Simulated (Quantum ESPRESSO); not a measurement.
# Mn2Ge (F-43m) in Quantum ESPRESSO: equation of state, part 2 of 2

Quantum ESPRESSO 7.5. Earlier steps stand in the parts before.

## (4) Single point, PBEsol, collinear spin, ferromagnetic start, 13.31 Å³/atom

File pw.in:

```
&CONTROL
  calculation = 'scf'
  prefix = 'pwscf'
  outdir = './tmp'
  pseudo_dir = './pseudo'
  tprnfor = .true.
  tstress = .true.
  disk_io = 'nowf'
/
&SYSTEM
  ibrav = 0
  nat = 3
  ntyp = 2
  ecutwfc = 45
  ecutrho = 360
  nbnd = 34
  occupations = 'smearing'
  smearing = 'fd'
  degauss = 0.00367493
  nspin = 2
  starting_magnetization(1) = 0
  starting_magnetization(2) = 0.2667
/
&ELECTRONS
  conv_thr = 6d-10
  electron_maxstep = 120
  mixing_beta = 0.3
/
ATOMIC_SPECIES
Ge    72.6300 ge_pbesol_v1.4.uspp.F.UPF
Mn    54.9380 mn_pbesol_v1.5.uspp.F.UPF
CELL_PARAMETERS angstrom
   0.0000000000    2.7126298638    2.7126298638
   2.7126298638    0.0000000000    2.7126298638
   2.7126298638    2.7126298638    0.0000000000
ATOMIC_POSITIONS crystal
Ge     0.7500000000    0.7500000000    0.7500000000
Mn     0.2500000000    0.2500000000    0.2500000000
Mn     0.0000000000    0.0000000000    0.0000000000
K_POINTS automatic
8 8 8 0 0 0
```

Potentials or basis: GBRV 1.5 PBEsol.

On the command line:

```console
$ OMP_NUM_THREADS=1 mpirun -n 2 pw.x -nk 2 -in pw.in > pw.out
```

pw.out:

```text
This program is part of the open-source Quantum ESPRESSO suite
     for quantum simulation of materials; please cite
[... 6 lines left out ...]
     using ibrav=0 with symmetry is DISCOURAGED, use correct ibrav instead

     K-points division:     npool     =       2
     Subspace diagonalization in iterative solution of the eigenvalue problem:
     a serial algorithm will be used

     G-vector sticks info
     --------------------
     sticks:   dense  smooth     PW     G-vecs:    dense   smooth      PW
     Sum        1285     649    199                30923    10969    1917

     Using Slab Decomposition

     bravais-lattice index     =            0
     lattice parameter (alat)  =       7.2494  a.u.
     unit-cell volume          =     269.4004 (a.u.)^3
     number of atoms/cell      =            3
     number of atomic types    =            2
     number of electrons       =        44.00
     number of Kohn-Sham states=           34
     kinetic-energy cutoff     =      45.0000  Ry
     charge density cutoff     =     360.0000  Ry
     scf convergence threshold =      6.0E-10
     mixing beta               =       0.3000
     number of iterations used =            8  plain     mixing
     Exchange-correlation= SLA  PW   PSX  PSC
                           (   1   4  10   8   0   0   0)

     celldm(1)=   7.249439  celldm(2)=   0.000000  celldm(3)=   0.000000
     celldm(4)=   0.000000  celldm(5)=   0.000000  celldm(6)=   0.000000

     crystal axes: (cart. coord. in units of alat)
               a(1) = (   0.000000   0.707107   0.707107 )
               a(2) = (   0.707107   0.000000   0.707107 )
               a(3) = (   0.707107   0.707107   0.000000 )

     reciprocal axes: (cart. coord. in units 2 pi/alat)
               b(1) = ( -0.707107  0.707107  0.707107 )
               b(2) = (  0.707107 -0.707107  0.707107 )
               b(3) = (  0.707107  0.707107 -0.707107 )

     PseudoPot. # 1 for Ge read from file:
     ge_pbesol_v1.4.uspp.F.UPF
     Pseudo is Ultrasoft + core correction, Zval = 14.0
     Generated by new atomic code, or converted to UPF format
     Using radial grid of  873 points,  6 beta functions with:
                l(1) =   0
                l(2) =   0
                l(3) =   1
                l(4) =   1
                l(5) =   2
                l(6) =   2
     Q(r) pseudized with  8 coefficients,  rinner =    1.400   1.400   1.400
                                                       1.400   1.400

     PseudoPot. # 2 for Mn read from file:
     mn_pbesol_v1.5.uspp.F.UPF
     Pseudo is Ultrasoft + core correction, Zval = 15.0
     Generated by new atomic code, or converted to UPF format
     Using radial grid of  859 points,  6 beta functions with:
                l(1) =   0
                l(2) =   0
                l(3) =   1
                l(4) =   1
                l(5) =   2
                l(6) =   2
     Q(r) pseudized with  8 coefficients,  rinner =    0.950   0.950   0.950
                                                       0.950   0.950

     atomic species   valence    mass     pseudopotential
     Ge               14.00    72.63000     Ge( 1.00)
     Mn               15.00    54.93800     Mn( 1.00)

     Starting magnetic structure
     atomic species   magnetization
     Ge              0.000
     Mn              0.267

     24 Sym. Ops. (no inversion) found

   Cartesian axes

     site n.     atom                  positions (alat units)
         1        Ge     tau(   1) = (   1.0606602   1.0606602   1.0606602  )
         2        Mn     tau(   2) = (   0.3535534   0.3535534   0.3535534  )
         3        Mn     tau(   3) = (   0.0000000   0.0000000   0.0000000  )

     number of k points=    29  Fermi-Dirac smearing, width (Ry)=  0.0037
                       cart. coord. in units 2pi/alat
        k(    1) = (   0.0000000   0.0000000   0.0000000), wk =   0.0019531
        k(    2) = (   0.0883883   0.0883883  -0.0883883), wk =   0.0156250
        k(    3) = (   0.1767767   0.1767767  -0.1767767), wk =   0.0156250
        k(    4) = (   0.2651650   0.2651650  -0.2651650), wk =   0.0156250
        k(    5) = (  -0.3535534  -0.3535534   0.3535534), wk =   0.0078125
        k(    6) = (   0.1767767   0.0000000   0.0000000), wk =   0.0117188
[... 21 lines left out ...]
        k(   28) = (  -0.7071068   0.1767767  -0.0000000), wk =   0.0234375
        k(   29) = (  -0.7071068   0.3535534   0.0000000), wk =   0.0117188

     Dense  grid:    30923 G-vectors     FFT dimensions: (  45,  45,  45)

     Smooth grid:    10969 G-vectors     FFT dimensions: (  32,  32,  32)

     Check: negative core charge=   -0.000016
     Generating pointlists ...
     new r_m :   0.2526 (alat units)  1.8312 (a.u.) for type    1
     new r_m :   0.2526 (alat units)  1.8312 (a.u.) for type    2

     Initial potential from superposition of free atoms

     starting charge      42.9990, renormalised to      44.0000
     Starting wfcs are   35 randomized atomic wfcs

     Self-consistent Calculation

     iteration #  1     ecut=    45.00 Ry     beta= 0.30
     Davidson diagonalization with overlap
     ethr =  1.00E-02,  avg # of iterations =  4.4

     total energy              =    -634.94473425 Ry
     estimated scf accuracy    <       1.56986446 Ry

     total magnetization       =     3.63 Bohr mag/cell
     absolute magnetization    =     3.88 Bohr mag/cell
[... 238 lines left out ...]
     total magnetization       =     0.00 Bohr mag/cell
     absolute magnetization    =     0.00 Bohr mag/cell

     iteration # 26     ecut=    45.00 Ry     beta= 0.30
     Davidson diagonalization with overlap
     ethr =  2.76E-12,  avg # of iterations =  1.0

     Magnetic moment per site  (integrated on atomic sphere of radius R)
     atom   1 (R=0.253)  charge= 11.6747  magn= -0.0000
     atom   2 (R=0.253)  charge= 13.0293  magn= -0.0000
     atom   3 (R=0.253)  charge= 13.2194  magn=  0.0001

     End of self-consistent calculation

 ------ SPIN UP ------------

          k = 0.0000 0.0000 0.0000 (  1363 PWs)   bands (ev):

   -63.4403 -63.0416 -32.3852 -32.3852 -32.3852 -31.9280 -31.9280 -31.9280
    -8.3906  -8.3906  -8.3906  -8.3834  -8.3834   4.2808  12.7728  12.7728
    12.7728  13.1678  13.1678  14.4265  14.4265  14.4265  16.6550  16.6550
    20.7289  20.7289  20.7289  21.0134  24.5286  24.5286  24.5286  27.0532
    27.0543  27.0543

          k = 0.0884 0.0884-0.0884 (  1387 PWs)   bands (ev):
[... 201 lines left out ...]
   -63.4171 -63.0649 -32.4516 -32.4329 -32.3258 -31.9924 -31.8819 -31.8667
    -8.3921  -8.3912  -8.3863  -8.3797  -8.3758   6.7734  10.8779  11.5098
    12.3836  13.5984  13.9427  14.1725  14.5260  15.2548  15.5212  16.4583
    16.6496  17.0572  17.7407  22.5687  24.1976  25.6723  26.9834  28.9608
    29.1371  32.5978

          k =-0.7071 0.1768-0.0000 (  1370 PWs)   bands (ev):

   -63.4152 -63.0669 -32.4480 -32.4479 -32.3132 -32.0075 -31.8682 -31.8674
    -8.3986  -8.3863  -8.3857  -8.3815  -8.3751   6.8751  10.7109  12.2827
    12.8659  13.4797  13.7896  14.0752  14.4120  15.3061  15.4421  16.1236
    16.4715  16.6924  16.9426  21.4656  23.4940  27.3582  28.4125  30.5572
    31.9110  32.5940

          k =-0.7071 0.3536 0.0000 (  1384 PWs)   bands (ev):

   -63.4152 -63.0669 -32.4487 -32.4485 -32.3125 -32.0061 -31.8691 -31.8676
    -8.3927  -8.3915  -8.3867  -8.3796  -8.3755   6.9481  11.1357  11.6113
    12.4336  13.4620  14.0073  14.1170  14.1345  15.5289  15.6881  16.1407
    16.3654  16.7599  16.9537  23.8307  24.1463  25.0915  26.0886  30.9327
    31.3364  32.7201

 ------ SPIN DOWN ----------

          k = 0.0000 0.0000 0.0000 (  1363 PWs)   bands (ev):

   -63.4403 -63.0415 -32.3852 -32.3852 -32.3852 -31.9280 -31.9280 -31.9280
    -8.3906  -8.3906  -8.3906  -8.3834  -8.3834   4.2808  12.7729  12.7729
    12.7729  13.1678  13.1678  14.4265  14.4265  14.4265  16.6550  16.6550
    20.7289  20.7289  20.7289  21.0134  24.5286  24.5286  24.5286  26.8888
    27.0543  27.0543

          k = 0.0884 0.0884-0.0884 (  1387 PWs)   bands (ev):
[... 201 lines left out ...]
   -63.4172 -63.0648 -32.4516 -32.4330 -32.3259 -31.9923 -31.8819 -31.8667
    -8.3921  -8.3912  -8.3863  -8.3797  -8.3758   6.7734  10.8779  11.5098
    12.3836  13.5984  13.9427  14.1725  14.5260  15.2548  15.5212  16.4583
    16.6496  17.0573  17.7407  22.5687  24.1976  25.6723  26.9834  28.9608
    29.1371  32.5978

          k =-0.7071 0.1768-0.0000 (  1370 PWs)   bands (ev):

   -63.4152 -63.0668 -32.4481 -32.4479 -32.3133 -32.0074 -31.8682 -31.8674
    -8.3986  -8.3863  -8.3857  -8.3815  -8.3751   6.8751  10.7109  12.2827
    12.8659  13.4797  13.7896  14.0752  14.4120  15.3061  15.4421  16.1236
    16.4715  16.6924  16.9426  21.4656  23.4940  27.3582  28.4125  30.5572
    31.9110  32.5943

          k =-0.7071 0.3536 0.0000 (  1384 PWs)   bands (ev):

   -63.4152 -63.0668 -32.4487 -32.4485 -32.3125 -32.0060 -31.8691 -31.8676
    -8.3927  -8.3915  -8.3867  -8.3796  -8.3755   6.9480  11.1357  11.6112
    12.4336  13.4620  14.0073  14.1170  14.1345  15.5290  15.6881  16.1407
    16.3654  16.7599  16.9537  23.8306  24.1463  25.0915  26.0885  30.9327
    31.3364  32.7201

     the Fermi energy is    15.4625 ev

!    total energy              =    -635.32911874 Ry
     estimated scf accuracy    <          7.7E-11 Ry
     smearing contrib. (-TS)   =      -0.00124736 Ry
     internal energy E=F+TS    =    -635.32787138 Ry

     The total energy is F=E-TS. E is the sum of the following terms:
     one-electron contribution =    -308.73719934 Ry
     hartree contribution      =     185.29644774 Ry
     xc contribution           =    -110.29810456 Ry
     ewald contribution        =    -401.58901523 Ry

     total magnetization       =     0.00 Bohr mag/cell
     absolute magnetization    =     0.00 Bohr mag/cell

     convergence has been achieved in  26 iterations

     Forces acting on atoms (cartesian axes, Ry/au):

     atom    1 type  1   force =     0.00000000    0.00000000    0.00000000
     atom    2 type  2   force =     0.00000000    0.00000000    0.00000000
     atom    3 type  2   force =     0.00000000    0.00000000    0.00000000

     Total force =     0.000000     Total SCF correction =     0.000000

     Computing stress (Cartesian axis) and pressure

          total   stress  (Ry/bohr**3)                   (kbar)     P=      -41.25
  -0.00028039  -0.00000000  -0.00000000          -41.25       -0.00       -0.00
   0.00000000  -0.00028039  -0.00000000            0.00      -41.25       -0.00
  -0.00000000  -0.00000000  -0.00028039           -0.00       -0.00      -41.25

=------------------------------------------------------------------------------=
   JOB DONE.
=------------------------------------------------------------------------------=
```

Hardware: 2 MPI ranks of Arm Neoverse V2, shared host.

What came out:

```yaml
Free_energy: -8644.0930 eV
Pressure: -4.1 GPa
Band_gap_on_the_k_mesh: none (metal or under the smearing width)
Net_moment: 0.00 μB per cell
Absolute_moment: 0.00 μB per cell
Valence_electrons_inside_the_program's_atomic_spheres: Ge 11.67; Mn 13.03, 13.22
```

Caveat: the starting moments collapsed, and a magnetic state may lie lower.

## (5) Single point, PBEsol, collinear spin, ferromagnetic start, 13.58 Å³/atom

pw.in, as its differences from that of step 4:

```diff
@@ -32,5 +32,5 @@
 CELL_PARAMETERS angstrom
-   0.0000000000    2.7126298638    2.7126298638
-   2.7126298638    0.0000000000    2.7126298638
-   2.7126298638    2.7126298638    0.0000000000
+   0.0000000000    2.7309590000    2.7309590000
+   2.7309590000    0.0000000000    2.7309590000
+   2.7309590000    2.7309590000    0.0000000000
 ATOMIC_POSITIONS crystal
```

On the command line:

```console
$ OMP_NUM_THREADS=1 mpirun -n 2 pw.x -nk 2 -in pw.in > pw.out
```

Results (log left out):

* Free energy: -8644.0641 eV
* Pressure: -7.7 GPa
* Band gap on the k mesh: none (metal or under the smearing width)
* Net moment: 0.00 μB per cell
* Absolute moment: 0.00 μB per cell
* Valence electrons inside the program's atomic spheres: Ge 11.70; Mn 13.05, 13.24

Caveat: the starting moments collapsed, and a magnetic state may lie lower.

## (6) Single point, PBEsol, collinear spin, ferromagnetic start, 13.85 Å³/atom

pw.in, as its differences from that of step 5:

```diff
@@ -32,5 +32,5 @@
 CELL_PARAMETERS angstrom
-   0.0000000000    2.7309590000    2.7309590000
-   2.7309590000    0.0000000000    2.7309590000
-   2.7309590000    2.7309590000    0.0000000000
+   0.0000000000    2.7490453483    2.7490453483
+   2.7490453483    0.0000000000    2.7490453483
+   2.7490453483    2.7490453483    0.0000000000
 ATOMIC_POSITIONS crystal
```

Potentials or basis: GBRV 1.5 PBEsol.

On the command line:

```console
$ OMP_NUM_THREADS=1 mpirun -n 2 pw.x -nk 2 -in pw.in > pw.out
```

Hardware: 2 MPI ranks of Arm Neoverse V2, shared host.

Results (log left out):

```yaml
Free_energy: -8644.0179 eV
Pressure: -11.0 GPa
Band_gap_on_the_k_mesh: none (metal or under the smearing width)
Net_moment: 0.00 μB per cell
Absolute_moment: 0.00 μB per cell
Valence_electrons_inside_the_program's_atomic_spheres: Ge 11.72; Mn 13.07, 13.25
```

Caveat: the starting moments collapsed, and a magnetic state may lie lower.

## (7) Single point, PBEsol, collinear spin, ferromagnetic start, 14.12 Å³/atom

pw.in, as its differences from that of step 6:

```diff
@@ -32,5 +32,5 @@
 CELL_PARAMETERS angstrom
-   0.0000000000    2.7490453483    2.7490453483
-   2.7490453483    0.0000000000    2.7490453483
-   2.7490453483    2.7490453483    0.0000000000
+   0.0000000000    2.7668967923    2.7668967923
+   2.7668967923    0.0000000000    2.7668967923
+   2.7668967923    2.7668967923    0.0000000000
 ATOMIC_POSITIONS crystal
```

On the command line:

```console
$ OMP_NUM_THREADS=1 mpirun -n 2 pw.x -nk 2 -in pw.in > pw.out
```

Results (log left out):

```
Free energy                                           : -8643.9561 eV
Pressure                                              : -13.8 GPa
Band gap on the k mesh                                : none (metal or under the smearing width)
Net moment                                            : 0.00 μB per cell
Absolute moment                                       : 0.00 μB per cell
Valence electrons inside the program's atomic spheres : Ge 11.74; Mn 13.08, 13.27
```

Caveat: the starting moments collapsed, and a magnetic state may lie lower.

## (8) Single point, PBEsol, collinear spin, ferromagnetic start, 14.39 Å³/atom

pw.in, as its differences from that of step 7:

```diff
@@ -32,5 +32,5 @@
 CELL_PARAMETERS angstrom
-   0.0000000000    2.7668967923    2.7668967923
-   2.7668967923    0.0000000000    2.7668967923
-   2.7668967923    2.7668967923    0.0000000000
+   0.0000000000    2.7845208139    2.7845208139
+   2.7845208139    0.0000000000    2.7845208139
+   2.7845208139    2.7845208139    0.0000000000
 ATOMIC_POSITIONS crystal
```

On the command line:

```console
$ OMP_NUM_THREADS=1 mpirun -n 2 pw.x -nk 2 -in pw.in > pw.out
```

The run converged. Its results:

```
Free energy                                           : -8643.8805 eV
Pressure                                              : -16.4 GPa
Band gap on the k mesh                                : none (metal or under the smearing width)
Net moment                                            : 0.00 μB per cell
Absolute moment                                       : 0.00 μB per cell
Valence electrons inside the program's atomic spheres : Ge 11.76; Mn 13.10, 13.28
```

Caveat: the starting moments collapsed, and a magnetic state may lie lower.

## (9) Equation of state, PBEsol, collinear spin, ferromagnetic start

Potentials or basis: GBRV 1.5 PBEsol.

This step only gathers the single runs of the series.

Results:

```
Equilibrium volume                      : 13.05 Å³/atom
Bulk modulus                            : 205 GPa
Pressure derivative of the bulk modulus : 4.5
```

Energy against volume, from the lowest point:
| volume (Å³/atom) | energy (meV/atom) |
| --- | --- |
| 12.764 | 4.16 |
| 13.035 | 0.00 |
| 13.307 | 3.16 |
| 13.579 | 12.79 |
| 13.850 | 28.21 |
| 14.122 | 48.80 |
| 14.393 | 73.99 |
